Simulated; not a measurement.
**Nb on several prototypes: ranking of structure types by relaxed energy from a Python script**

Aim: a ranking of structure types by relaxed energy, for Nb on several prototypes, run from a script.

Program: an electronic-structure code through its Python package. Level of theory: DFT r2SCAN, plane waves, PAW. These are calculated values, not measurements.

**Measured values to compare with.**

In body-centred cubic niobium, a metal bound largely by its 4d electrons, each atom has eight nearest neighbours and six more one cell edge away. X-ray diffraction on annealed rolled foil gives that edge as a = 3.301 Å [3]. EXAFS on an 8 µm foil treated in vacuum at 900 °C puts the two shells at 2.850 ± 0.005 and 3.289 ± 0.007 Å [1]. The second distance is 0.012 Å below the diffraction edge; vibration across the bond would lengthen an EXAFS distance, so it does not explain the difference. A static lattice should be smaller than one at room temperature, by roughly 0.005 Å from thermal expansion and a little more from zero-point motion.

The metallic Nb 3d₅/₂ level lies at 202.5 eV at 473 K, fitted as a weak component beneath native oxide [2].

The superconducting transition was measured here on films. Resistance gives 7.5 K for a sputtered layer on NbP, against a quoted bulk value of 9.3 K [4], and 8.36 ± 0.03 K for a film on sapphire with the radiation shield closed, or 8.00 K with it open [5]; the sensor sat near the sample and not on the film, so these two readings differ through thermometry rather than through the film itself. The quality factor of a niobium-coated microwave cavity indicates 9 K [6]. Disorder and dissolved oxygen, which both lower the transition temperature, may contribute to the film values below that of the bulk.

Sources

[1] "High-temperature treatments of niobium under high vacuum, dilute air- and nitro­gen-atmospheres as investigated by in situ X-ray absorption spectroscopy" (2021, doi:10.1107/S1600577520013557)
[2] "Selective thermal evolution of native oxide layer in Nb and Nb3Sn-coated SRF grade Nb: An in-situ angular XPS study" (2023, arXiv:2304.06112)
[3] "Mössbauer and X-ray Studies of Radiation-Induced Processes in Nb–Zr Alloys Implanted with 57Fe Ions" (2023, doi:10.3390/ma16103813)
[4] "Conductance spectra of (Nb, Pb, In)/NbP -- superconductor/Weyl semimetal junctions" (2019, arXiv:1908.07359)
[5] "Combined Raman spectroscopy and electrical transport measurements in ultra-high vacuum down to 3.7 K" (2024, arXiv:2410.03271)
[6] "Development and characterization of Nb3Sn/Al2O3 superconducting multilayers for particle accelerators" (2021, doi:10.1038/s41598-021-87119-9)

Compared below:

From “On the preparation and electronic properties of clean superconducting Nb(110) surfaces”, 2019, arxiv:1906.07796, for a bulk crystal of Nb: lattice constant a 3.296 Å.

The runs below are set against these values where they give the same quantity.

### Step 1. Starting point

Nb Pm-3m: It takes space group Pm-3m (No. 221, cubic). The conventional cell has a = 2.730 Å, b = 2.730 Å, c = 2.730 Å, α = 90.00°, β = 90.00°, γ = 90.00°. Nb (site symmetry m-3m) is surrounded by 6 Nb at 2.73 Å.

Nb Im-3m: It takes space group Im-3m (No. 229, cubic). Conventional cell: a = 3.330 Å, b = 3.330 Å, c = 3.330 Å, α = 90.00°, β = 90.00°, γ = 90.00°. Nb (site symmetry m-3m) is surrounded by 8 Nb at 2.88 Å.

Nb Fd-3m: The structure is cubic, space group Fd-3m (No. 227). The conventional cell has a = 5.770 Å, b = 5.770 Å, c = 5.770 Å, α = 90.00°, β = 90.00°, γ = 90.00°. Nb (site symmetry -43m) has 4 Nb at 2.50 Å as nearest neighbours.

The script holds or builds the structure itself.

### Step 2. Script

Input file nb_prototypes.py:

```python
import warnings

import dft as az
import numpy as np


def sc(first, a):
    return (
        az.Lattice.cubic(a)
        .space_group(221)
        .atom(first, (0, 0, 0))
    )


def bcc(a_site, a):
    return (
        az.Lattice.bcc(a)
        .space_group(229)
        .atom(a_site, (0, 0, 0))
        .primitive()
    )


def diamond(a_site, a):
    return az.Crystal.diamond(a_site, a=a)


def solve(name, crystal):
    calc = (
        crystal.calculation()
        .basis(23 * az.Ha)
        .functional(az.Functional.R2SCAN)
        .kpoints(spacing=0.14)
        .occupations("fermi_dirac", width=0.05)
        .stress()
        .band_table()
    )
    calc = calc.relax(force_tolerance=0.02, max_steps=60, cell=True)
    return calc.run()


def pressure_gpa(outcome):
    return float(np.trace(outcome.report["stress_gpa"]) / 3)


def volume_per_atom(outcome):
    return abs(np.linalg.det(outcome.lattice.cell_ang)) / len(outcome.lattice.sites)

warnings.simplefilter("ignore", az.DeckWarning)

phases = {}
phases["sc"] = sc("Nb", 2.73)
phases["bcc"] = bcc("Nb", 3.33)
phases["diamond"] = diamond("Nb", 5.77)

done = {name: solve(name, crystal) for name, crystal in phases.items()}

energy = {name: o.report["energy_sigma0_ev"] / len(o.lattice.sites) for name, o in done.items()}
lowest = min(energy.values())
rows = [(name, len(o.lattice.sites), 1000 * (energy[name] - lowest), pressure_gpa(o), volume_per_atom(o)) for name, o in done.items()]
rows.sort(key=lambda row: row[2])
print("| phase | atoms | dE (meV/atom) | P (GPa) | V (A^3/atom) |")
print("| --- | --- | --- | --- | --- |")
for row in rows:
    print(f"| {row[0]} | {row[1]:d} | {row[2]:.1f} | {row[3]:.2f} | {row[4]:.3f} |")
print("order:", " < ".join(row[0] for row in rows))
```

### Step 3. The calls as engine input

The package turns the script's settings into the engine's input (first run):

```yaml
crystal:
  lattice:
    bravais: cubic
    a: 2.73
  space_group: 221
  atoms:
    - { symbol: Nb, position: [0.0, 0.0, 0.0] }
basis:
  ecutwfc: 625.861883657724
kpoints:
  mp_grid:
    kspacing: 0.14
hamiltonian:
  xc: r2scan
scf:
  occupations:
    method: fermi_dirac
    width: 0.05
relax:
  f_tol: 0.02
  max_steps: 60
  cell: {}
output:
  stress: true
  eigenvalues: true
```

### Step 4. Launch

The run is started by

```console
python nb_prototypes.py
```

What it wrote:

```text
| phase | atoms | dE (meV/atom) | P (GPa) | V (A^3/atom) |
| --- | --- | --- | --- | --- |
| bcc | 1 | 0.0 | 0.01 | 18.011 |
| sc | 1 | 1002.8 | 0.00 | 19.880 |
| diamond | 2 | 2673.0 | -0.02 | 25.056 |
order: bcc < sc < diamond
```

Wall time 4.7 min (1 thread of Arm Neoverse N1, shared host); peak memory 0.77 GiB.

### Step 5. Inputs of later runs

The engine's inputs for the other runs:

Run 2, against run 1:

```diff
@@ -3,3 +3,3 @@
-    bravais: cubic
-    a: 2.73
-  space_group: 221
+    bravais: bcc
+    a: 3.33
+  space_group: 229
@@ -7,0 +8 @@
+  reduce_to_primitive: true
```

Run 3, against run 1:

```diff
@@ -3,3 +3,3 @@
-    bravais: cubic
-    a: 2.73
-  space_group: 221
+    - [0.0, 2.885, 2.885]
+    - [2.885, 0.0, 2.885]
+    - [2.885, 2.885, 0.0]
@@ -7,0 +8 @@
+    - { symbol: Nb, position: [0.25, 0.25, 0.25] }
```

### Step 6. What each run gave

The 3 runs, in the order started:

```
run        system  space group at the end  energy from run 2 (meV/atom)  final volume (Å³/atom)  pressure (GPa)  SCF cycles in all  CPU time (s)
  1   Nb (1 atom)                   Pm-3m                       1002.79                   19.88            0.00                 31            63
  2   Nb (1 atom)                   Im-3m                          0.00                   18.01            0.01                 29            72
  3  Nb (2 atoms)                   Fd-3m                       2673.03                   25.06           -0.02                 29           150
```

Energies are extrapolated to zero smearing width, as in the script. 

### Step 7. The relaxation of run 1, step by step

Step by step:

| step | E - E(step 1) (eV/cell) | largest force component (eV/Å) | pressure (GPa) | volume (Å³) |
| --- | --- | --- | --- | --- |
| 1 | 0.0000 | 0.0000 | -3.03 | 20.35 |
| 2 | 0.0039 | 0.0000 | 4.56 | 19.27 |
| 3 | -0.0045 | 0.0000 | -0.14 | 19.90 |
| 4 | -0.0046 | 0.0000 | 0.01 | 19.88 |
| 5 | -0.0045 | 0.0000 | 0.00 | 19.88 |

Step 1 is the start. Step 5 repeats the geometry before it on a plane-wave basis chosen anew for that cell, so its energy need not be comparable with the rows above. Step 2 was tried and not accepted.

|  | before | after | change |
| --- | --- | --- | --- |
| a (Å) | 2.730 | 2.709 | -0.8 % |
| b (Å) | 2.730 | 2.709 | -0.8 % |
| c (Å) | 2.730 | 2.709 | -0.8 % |
| volume (Å³/atom) | 20.35 | 19.88 | -2.3 % |
| shortest distance (Å) | 2.730 | 2.709 | -0.8 % |
| space group (0.01 Å) | Pm-3m | Pm-3m | same |

The run keeps the 48 symmetry operations of the start, so it could not have lowered the symmetry.

### Step 8. The relaxation of run 2, step by step

Step by step:

| step | E - E(step 1) (eV/cell) | largest force component (eV/Å) | pressure (GPa) | volume (Å³) |
| --- | --- | --- | --- | --- |
| 1 | 0.0000 | 0.0000 | -4.10 | 18.46 |
| 2 | 0.0272 | 0.0000 | 11.15 | 17.01 |
| 3 | -0.0060 | 0.0000 | -0.33 | 18.05 |
| 4 | -0.0060 | 0.0000 | 0.01 | 18.01 |
| 5 | -0.0059 | 0.0000 | 0.01 | 18.01 |

Step 1 is the start. Step 5 repeats the geometry before it on a plane-wave basis chosen anew for that cell, so its energy need not be comparable with the rows above. Step 2 was tried and not accepted.

Lengths and angles in the start's conventional setting:

|  | before | after | change |
| --- | --- | --- | --- |
| a (Å) | 3.330 | 3.303 | -0.8 % |
| b (Å) | 3.330 | 3.303 | -0.8 % |
| c (Å) | 3.330 | 3.303 | -0.8 % |
| volume (Å³/atom) | 18.46 | 18.01 | -2.4 % |
| shortest distance (Å) | 2.884 | 2.860 | -0.8 % |
| space group (0.01 Å) | Im-3m | Im-3m | same |

Forces and stress were held to the start's 48 operations: a distortion of lower symmetry was not tested.

### Step 9. Summary of results

| quantity | value |
| --- | --- |
| runs compared | 3 |
| lowest | run 2 (Im-3m) |
| next above it by | 1002.8 meV/atom |

In words: By space group at the end of each run: Im-3m (+0 meV an atom, 18.0 Å³), Pm-3m (+1003 meV an atom, 19.9 Å³) and Fd-3m (+2673 meV an atom, 25.1 Å³). In run 1, the volume shrank by 2.3 % over 2 moves, and the space group stayed Pm-3m. A measured lattice constant a of Nb is 3.296 Å (quoted in “On the preparation and electronic properties of clean superconducting Nb(110) surfaces”, 2019, arxiv:1906.07796); the calculated 3.303 Å misses it by +0.2 %. That is the cell relaxed with r2SCAN, without thermal expansion or zero-point motion. In run 2, over 2 moves the cell shrank by 2.4 % in volume, and the space group stayed Im-3m. Pressure is positive in compression. The cells are built on prototypes, so they need not be phases found in nature. Rows bear the name of their start, and a relaxation keeps or raises the symmetry. Differences under 10 to 15 meV an atom lie within the error of mesh and functional.
